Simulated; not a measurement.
**CO on a Si(100) slab cut from the P6_3/mmc phase: a line through a two-coordinate scan**

Aim: follow the energy of CO on a Si(100) slab cut from the P6_3/mmc phase (16 atoms of substrate and one adsorbate in a 2 × 1 cell) along one coordinate, tilt of the C17-O18 axis from the surface normal, with the other held at azimuth of the C17-O18 axis from the first surface vector = 240°.

Method: DFT PBE, scalar-relativistic, plane waves, PAW.

43 further runs of the same task are left out: 43 set aside as unsound or not needed. Runs told in other sessions of the task aren't counted.

### Step 1. The structure to begin with

The structure is triclinic, space group P1 (No. 1). Conventional cell: a = 6.365 Å, b = 7.702 Å, c = 22.253 Å, α = 90.00°, β = 90.00°, γ = 90.00°. Around Si (site symmetry 1) lie 3 Si at 2.36 to 2.38 Å. Around Si (site symmetry 1) lie 4 Si at 2.36 to 2.38 Å. Only part of the 18 independent sites is listed.

Coordinates:

```xyz
18
Lattice="7.7022 0.0000 0.0000 0.0000 6.3647 0.0000 0.0000 0.0000 22.2525" Properties=species:S:1:pos:R:3 pbc="T T T"
Si    0.0000    5.9641    4.0000
Si    3.8511    5.9641    4.0000
Si    0.0000    3.5829    4.0000
Si    3.8511    3.5829    4.0000
Si    1.9255    2.7818    5.1117
Si    5.7766    2.7818    5.1117
Si    1.9255    0.4005    5.1117
Si    5.7766    0.4005    5.1117
Si    1.9255    5.9402    7.3491
Si    5.7766    5.9402    7.3491
Si    1.9255    3.6068    7.3491
Si    5.7766    3.6068    7.3491
Si    0.0000    2.7113    8.2525
Si    3.8511    2.7113    8.2525
Si    0.0000    0.4710    8.2525
Si    3.8511    0.4710    8.2525
C     1.2837    1.9645    9.4425
O     1.1336    1.7045   10.5630
```

This is the geometry of the first run shown, built on a cell relaxed beforehand with the same method.

### Step 2. The scan

Atoms count from 1 in the order of the input.

CO stands on one site of a rigid substrate at a fixed height and bond length while its axis is turned; the height is held at 1.19 Å.

First coordinate, tilt of the C17-O18 axis from the surface normal: 7 values from 0 to 90 °. Second coordinate, azimuth of the C17-O18 axis from the first surface vector: 12 values from 0 to 330 °, periodic.

Nothing else is relaxed. Points are written as (first, second).

### Step 3. Grid point (15°, 240°)

The cell repeats along c, and a dipole correction in the vacuum removes the field between the copies.

Contents of input.yaml:

```yaml
crystal:
  lattice:
    - [7.7021643583, 0.0, 0.0]
    - [0.0, 6.3646812258, 0.0]
    - [0.0, 0.0, 22.2525434812]
  atoms:
    - { symbol: Si, position: [0.0, 0.9370679252, 0.1797547325] }
    - { symbol: Si, position: [0.5, 0.9370679252, 0.1797547325] }
    - { symbol: Si, position: [0.0, 0.5629320748, 0.1797547325] }
    - { symbol: Si, position: [0.5, 0.5629320748, 0.1797547325] }
    - { symbol: Si, position: [0.25, 0.4370679252, 0.2297135908] }
    - { symbol: Si, position: [0.75, 0.4370679252, 0.2297135908] }
    - { symbol: Si, position: [0.25, 0.0629320748, 0.2297135908] }
    - { symbol: Si, position: [0.75, 0.0629320748, 0.2297135908] }
    - { symbol: Si, position: [0.25, 0.9333044677, 0.3302593496] }
    - { symbol: Si, position: [0.75, 0.9333044677, 0.3302593496] }
    - { symbol: Si, position: [0.25, 0.5666955323, 0.3302593496] }
    - { symbol: Si, position: [0.75, 0.5666955323, 0.3302593496] }
    - { symbol: Si, position: [0.0, 0.425990753, 0.3708584364] }
    - { symbol: Si, position: [0.5, 0.425990753, 0.3708584364] }
    - { symbol: Si, position: [0.0, 0.074009247, 0.3708584364] }
    - { symbol: Si, position: [0.5, 0.074009247, 0.3708584364] }
    - { symbol: C, position: [0.1666666667, 0.3086635843, 0.4243354693] }
    - { symbol: O, position: [0.1471766845, 0.2678120668, 0.4746880935] }
basis:
  ecutwfc: 420
kpoints:
  mp_grid: { grid: [4, 4, 1] }
hamiltonian:
  xc: pbe
  pseudopotentials: { kind: paw, paw: { folder: soft_1 } }
scf:
  occupations: { method: gaussian, width: 0.05 }
output:
  forces: true
  eigenvalues: true
efield:
  axis: 3
  dipole_correction: true
  ramp_width: 0.04
```

The run is started by

```console
$ dft run input.yaml --threads 1 --pin off --max-ram 3072MiB --backend cpu --events-out ev --progress --plain --runs-dir out
```

The log of the run (excerpt; [...] marks lines left out):

```text
Warning: RAYON_NUM_THREADS=1 ignored (pool sized by the plan → 1); use --threads N
[...]
Pseudopotentials: kind: paw
Pseudopotential: Si, paw, valence charge 4, recommended cutoff 420 eV (normal), <dir>
Pseudopotential: C, paw, valence charge 4, recommended cutoff 420 eV (normal), <dir>
Pseudopotential: O, paw, valence charge 6, recommended cutoff 420 eV (normal), <dir>
Functional definition: PBE
[...]
Crystal: 18 atoms, lattice volume = 1090.860 Å³
Basis set: ecut = 420 eV, 21327 PW (Γ), exchange–correlation on 108×90×300 points (8 copies of the dense FFT grid, shifted against one another)
Bands: 55, of which v1, the nominal top of the filled ones, is band 37 counted from 1 (36 counted from 0)
Symmetry: 1 space group operations
Space group: P1 (ITA 1), of the structure as read, at distance tolerance 1.0e-4 Å
k-points: 10 of 16 (time reversal used)
[...]
SCF iter   1: F=—  HF=-10983.863398 eV  |F-HF|=—  |Δ(HF+E_count)|=         —  Δρ=3.29e-2  dr2=1.65e1  ethr=3.10e-3  p=-0.000 e·Å  D=-6.52e-9 V/Å  ΔV_dip=0.00 eV  dr2_dipole=1.06e0  V_vac-E_F(+/−)=6.37/6.37 eV  ⟨swp⟩=9.1  Hψ=3497  notcnv=0  defer=30
[...]
SCF iter  11: F=-10980.413235 eV  HF=-10980.413235 eV  |F-HF|=1.74e-8  |Δ(HF+E_count)|=   2.21e-7  Δρ=8.63e-7  dr2=2.34e-8  ethr=1.35e-10  p=-0.044 e·Å  D=-7.24e-3 V/Å  ΔV_dip=0.16 eV  dr2_dipole=2.48e-9  V_vac-E_F(+/−)=4.91/4.75 eV  ⟨swp⟩=22.3  Hψ=4545  notcnv=0
[...]
SCF converged after 11 iterations
Free energy (F): -10980.413235 eV
[...]
E sigma→0 (E₀):  -10980.408111 eV
Entropy (-TS):   -0.010247 eV (-0.569 meV/atom)
Fermi energy:    -1.393521 eV
Dipole field:    D = -0.007215 V/Å  (p = -0.043493 e·Å, saw-weighted, corrected)
Work function:   Φ+ = 4.9117 eV   Φ− = 4.7511 eV
Levels:          The Fermi level and band energies are counted from a zero that moves with the ramp; work functions are not
[...]
--- Forces (eV/Å), atoms counted from 1 ---
  atom   1  Si    -0.00835051    -0.75403980     0.57907803
  atom   2  Si    -0.04151499    -0.52473756     0.51284491
  atom   3  Si     0.03814133     0.78846336     0.65922294
  atom   4  Si     0.05987771     0.55033286     0.61756745
  atom   5  Si     0.14772155     0.08689764    -0.57484039
  atom   6  Si    -0.04908769    -0.02853621    -0.53378314
  atom   7  Si     0.01506731     0.03458364    -0.62072645
  atom   8  Si    -0.00160262     0.03653214    -0.59450232
[...]
--- Band table (eV; the first three rows and the last of 10) ---
[...]
```

It took 65 s on 1 thread of Arm Neoverse V1, shared host; peak memory 1 GiB.

Read from this run: work function 4.91 eV (top face), 4.75 eV (bottom face); dipole along +c -0.043 e·Å per cell.

### Step 4. Point (30°, 240°)

input.yaml, as its differences from that of step 3:

```diff
@@ -23,3 +23,3 @@
     - { symbol: C, position: [0.1666666667, 0.3086635843, 0.4243354693] }
-    - { symbol: O, position: [0.1471766845, 0.2678120668, 0.4746880935] }
+    - { symbol: O, position: [0.1290149124, 0.2297445126, 0.4694803971] }
 basis:
```

The run is started by

```console
$ dft run input.yaml --threads 1 --pin off --max-ram 3072MiB --backend cpu --events-out ev --progress --plain --runs-dir out
```

The log of the run (excerpt; [...] marks lines left out):

```text
Warning: RAYON_NUM_THREADS=1 ignored (pool sized by the plan → 1); use --threads N
[...]
[... 5 set-up lines as earlier in the session ...]
[...]
Crystal: 18 atoms, lattice volume = 1090.860 Å³
Basis set: ecut = 420 eV, 21327 PW (Γ), exchange–correlation on 108×90×300 points (8 copies of the dense FFT grid, shifted against one another)
Bands: 55, of which v1, the nominal top of the filled ones, is band 37 counted from 1 (36 counted from 0)
[... 2 set-up lines as earlier in the session ...]
k-points: 10 of 16 (time reversal used)
[...]
SCF converged after 13 iterations
Free energy (F): -10980.122011 eV
[...]
E sigma→0 (E₀):  -10980.115316 eV
Entropy (-TS):   -0.013389 eV (-0.744 meV/atom)
Fermi energy:    -1.340840 eV
Dipole field:    D = -0.001406 V/Å  (p = -0.008476 e·Å, saw-weighted, corrected)
Work function:   Φ+ = 4.7850 eV   Φ− = 4.7537 eV
Levels:          The Fermi level and band energies are counted from a zero that moves with the ramp; work functions are not
[...]
--- Forces (eV/Å), atoms counted from 1 ---
  atom   1  Si    -0.00972092    -0.73808472     0.58007014
  atom   2  Si    -0.01800084    -0.53989412     0.49329158
  atom   3  Si     0.03890932     0.75351072     0.64910611
  atom   4  Si     0.05925424     0.57160128     0.63193878
  atom   5  Si     0.14279373     0.10585279    -0.58694906
  atom   6  Si    -0.04997232    -0.00369789    -0.54007228
  atom   7  Si    -0.00415192     0.03914951    -0.58592392
  atom   8  Si     0.01962027     0.05143668    -0.61406335
[...]
--- Band table (eV; the first three rows and the last of 10) ---
[...]
```

Wall time 73 s (1 thread of Arm Neoverse V1, shared host); peak memory 1 GiB.

From the log: work function 4.79 eV (top face), 4.75 eV (bottom face); dipole along +c -0.008 e·Å per cell.

### Step 5. The run at (45°, 240°)

input.yaml, as its differences from that of step 4:

```diff
@@ -23,3 +23,3 @@
     - { symbol: C, position: [0.1666666667, 0.3086635843, 0.4243354693] }
-    - { symbol: O, position: [0.1290149124, 0.2297445126, 0.4694803971] }
+    - { symbol: O, position: [0.1134190451, 0.1970551628, 0.4611961485] }
 basis:
```

The run is started by

```console
$ dft run input.yaml --threads 1 --pin off --max-ram 3072MiB --backend cpu --events-out ev --progress --plain --runs-dir out
```

The log of the run (excerpt; [...] marks lines left out):

```text
[...]
SCF converged after 13 iterations
Free energy (F): -10979.738567 eV
[...]
E sigma→0 (E₀):  -10979.730953 eV
Entropy (-TS):   -0.015228 eV (-0.846 meV/atom)
Fermi energy:    -1.286921 eV
Dipole field:    D = 0.005878 V/Å  (p = 0.035438 e·Å, saw-weighted, corrected)
Work function:   Φ+ = 4.6355 eV   Φ− = 4.7664 eV
Levels:          The Fermi level and band energies are counted from a zero that moves with the ramp; work functions are not
[...]
--- Forces (eV/Å), atoms counted from 1 ---
  atom   1  Si     0.00201733    -0.74318706     0.60399632
  atom   2  Si     0.03225330    -0.51003640     0.47581984
  atom   3  Si     0.02859685     0.72116424     0.60215947
  atom   4  Si     0.05705299     0.55959304     0.64432480
  atom   5  Si     0.10981914     0.11287218    -0.56922340
  atom   6  Si    -0.04256613     0.00998895    -0.53482022
  atom   7  Si    -0.00257043     0.02559839    -0.53815110
  atom   8  Si     0.03399917     0.07988997    -0.60956922
[...]
--- Band table (eV; the first three rows and the last of 10) ---
[...]
```

Run time: 72 s. Hardware: 1 thread of Arm Neoverse V1, shared host; peak memory 1 GiB.

This gives work function 4.64 eV (top face), 4.77 eV (bottom face); dipole along +c 0.035 e·Å per cell.

### Step 6. Point (60°, 240°)

input.yaml, as its differences from that of step 5:

```diff
@@ -23,3 +23,3 @@
     - { symbol: C, position: [0.1666666667, 0.3086635843, 0.4243354693] }
-    - { symbol: O, position: [0.1134190451, 0.1970551628, 0.4611961485] }
+    - { symbol: O, position: [0.1014519152, 0.1719717424, 0.4503999055] }
 basis:
```

The run is started by

```console
$ dft run input.yaml --threads 1 --pin off --max-ram 3072MiB --backend cpu --events-out ev --progress --plain --runs-dir out
```

The log of the run (excerpt; [...] marks lines left out):

```text
Warning: RAYON_NUM_THREADS=1 ignored (pool sized by the plan → 1); use --threads N
[...]
[... 5 set-up lines as earlier in the session ...]
[...]
Crystal: 18 atoms, lattice volume = 1090.860 Å³
Basis set: ecut = 420 eV, 21327 PW (Γ), exchange–correlation on 108×90×300 points (8 copies of the dense FFT grid, shifted against one another)
Bands: 55, of which v1, the nominal top of the filled ones, is band 37 counted from 1 (36 counted from 0)
[... 2 set-up lines as earlier in the session ...]
k-points: 10 of 16 (time reversal used)
[...]
SCF converged after 12 iterations
Free energy (F): -10979.377890 eV
[...]
E sigma→0 (E₀):  -10979.372301 eV
Entropy (-TS):   -0.011179 eV (-0.621 meV/atom)
Fermi energy:    -1.242867 eV
Dipole field:    D = 0.013169 V/Å  (p = 0.079392 e·Å, saw-weighted, corrected)
Work function:   Φ+ = 4.4966 eV   Φ− = 4.7897 eV
Levels:          The Fermi level and band energies are counted from a zero that moves with the ramp; work functions are not
[...]
--- Forces (eV/Å), atoms counted from 1 ---
  atom   1  Si     0.03243926    -0.78590387     0.62654351
  atom   2  Si     0.07185854    -0.47284804     0.47280107
  atom   3  Si     0.01630831     0.73608500     0.53061432
  atom   4  Si     0.06772769     0.54331273     0.65710686
  atom   5  Si     0.05466594     0.12322085    -0.52379633
  atom   6  Si    -0.01635472    -0.00643401    -0.55093632
  atom   7  Si     0.02331366    -0.02449114    -0.53538766
  atom   8  Si     0.03905700     0.08530228    -0.57746745
[...]
--- Band table (eV; the first three rows and the last of 10) ---
[...]
```

Wall time 69 s (1 thread of Arm Neoverse V1, shared host); peak memory 1 GiB.

This gives work function 4.50 eV (top face), 4.79 eV (bottom face); dipole along +c 0.079 e·Å per cell.

### Step 7. The run at (75°, 240°)

input.yaml, as its differences from that of step 6:

```diff
@@ -23,3 +23,3 @@
     - { symbol: C, position: [0.1666666667, 0.3086635843, 0.4243354693] }
-    - { symbol: O, position: [0.1014519152, 0.1719717424, 0.4503999055] }
+    - { symbol: O, position: [0.0939290629, 0.1562036452, 0.4378274143] }
 basis:
```

The run is started by

```console
$ dft run input.yaml --threads 1 --pin off --max-ram 3072MiB --backend cpu --events-out ev --progress --plain --runs-dir out
```

The log of the run (excerpt; [...] marks lines left out):

```text
[...]
SCF converged after 12 iterations
Free energy (F): -10978.781046 eV
[...]
E sigma→0 (E₀):  -10978.776785 eV
Entropy (-TS):   -0.008522 eV (-0.473 meV/atom)
Fermi energy:    -1.195146 eV
Dipole field:    D = 0.020158 V/Å  (p = 0.121524 e·Å, saw-weighted, corrected)
Work function:   Φ+ = 4.3577 eV   Φ− = 4.8062 eV
Levels:          The Fermi level and band energies are counted from a zero that moves with the ramp; work functions are not
[...]
--- Forces (eV/Å), atoms counted from 1 ---
  atom   1  Si     0.04438115    -0.79261319     0.62804704
  atom   2  Si     0.06790521    -0.55698067     0.53496006
  atom   3  Si     0.00748400     0.74109245     0.51847308
  atom   4  Si     0.08291042     0.59851820     0.64533761
  atom   5  Si     0.02133509     0.11889820    -0.51610010
  atom   6  Si     0.00611027    -0.02110222    -0.59933076
  atom   7  Si     0.06036863    -0.05921281    -0.59611783
  atom   8  Si     0.04825595     0.06154952    -0.57551302
[...]
--- Band table (eV; the first three rows and the last of 10) ---
[...]
```

Run time: 69 s. Hardware: 1 thread of Arm Neoverse V1, shared host; peak memory 1 GiB.

This gives work function 4.36 eV (top face), 4.81 eV (bottom face); dipole along +c 0.122 e·Å per cell.

### Step 8. Grid point (90°, 240°)

input.yaml, as its differences from that of step 7:

```diff
@@ -23,3 +23,3 @@
     - { symbol: C, position: [0.1666666667, 0.3086635843, 0.4243354693] }
-    - { symbol: O, position: [0.0939290629, 0.1562036452, 0.4378274143] }
+    - { symbol: O, position: [0.0913631581, 0.1508254409, 0.4243354693] }
 basis:
```

The run is started by

```console
$ dft run input.yaml --threads 1 --pin off --max-ram 3072MiB --backend cpu --events-out ev --progress --plain --runs-dir out
```

The log of the run (excerpt; [...] marks lines left out):

```text
Warning: RAYON_NUM_THREADS=1 ignored (pool sized by the plan → 1); use --threads N
[...]
[... 5 set-up lines as earlier in the session ...]
[...]
Crystal: 18 atoms, lattice volume = 1090.860 Å³
Basis set: ecut = 420 eV, 21327 PW (Γ), exchange–correlation on 108×90×300 points (8 copies of the dense FFT grid, shifted against one another)
Bands: 55, of which v1, the nominal top of the filled ones, is band 37 counted from 1 (36 counted from 0)
[... 2 set-up lines as earlier in the session ...]
k-points: 10 of 16 (time reversal used)
[...]
SCF converged after 12 iterations
Free energy (F): -10976.563309 eV
[...]
E sigma→0 (E₀):  -10976.560293 eV
Entropy (-TS):   -0.006032 eV (-0.335 meV/atom)
Fermi energy:    -1.170453 eV
Dipole field:    D = 0.024594 V/Å  (p = 0.148262 e·Å, saw-weighted, corrected)
Work function:   Φ+ = 4.2682 eV   Φ− = 4.8155 eV
Levels:          The Fermi level and band energies are counted from a zero that moves with the ramp; work functions are not
[...]
--- Forces (eV/Å), atoms counted from 1 ---
  atom   1  Si     0.06316590    -0.75319066     0.62443110
  atom   2  Si     0.05984846    -0.64555533     0.56524037
  atom   3  Si    -0.00419264     0.71111800     0.55780401
  atom   4  Si     0.06654929     0.66734052     0.64460786
  atom   5  Si     0.01859948     0.10875705    -0.55117804
  atom   6  Si     0.01684270    -0.04652432    -0.62935037
  atom   7  Si     0.09001638    -0.09759486    -0.65816726
  atom   8  Si     0.05018006     0.06866649    -0.58633302
[...]
--- Band table (eV; the first three rows and the last of 10) ---
[...]
```

It took 72 s on 1 thread of Arm Neoverse V1, shared host; peak memory 1 GiB.

This gives work function 4.27 eV (top face), 4.82 eV (bottom face); dipole along +c 0.148 e·Å per cell.

### Step 9. What came out

```
tilt of the C17-O18 axis from the surface normal (°)  step  energy (eV)  slope (eV per °)  work function of the top face (eV)  dipole moment (e·Å)
                                                   0     –         0.00              0.00                                4.98                −0.06
                                                  15     3         0.13              0.01                                4.91                −0.04
                                                  30     4         0.42              0.02                                4.79                −0.01
                                                  45     5         0.81              0.03                                4.64                 0.04
                                                  60     6         1.17              0.02                                4.50                 0.08
                                                  75     7         1.76              0.07                                4.36                 0.12
                                                  90     8         3.98              0.25                                4.27                 0.15
```

Energies count from the lowest point of the line. Rows without a step come from runs not printed here or follow by symmetry. Slopes come from the forces (and the stress, where the cell changes), not from differences of energies.

**Reading.** The highest point computed, at 90°, lies 3.98 eV above the lowest. This is one cut through a surface in two coordinates; the map's lowest point lies off it. Spin polarisation is off in the runs that give these values; a magnetic solution could lie lower. Where forces pass 15 eV/Å atoms stand far too close, the PAW spheres overlap strongly and those numbers are rough.
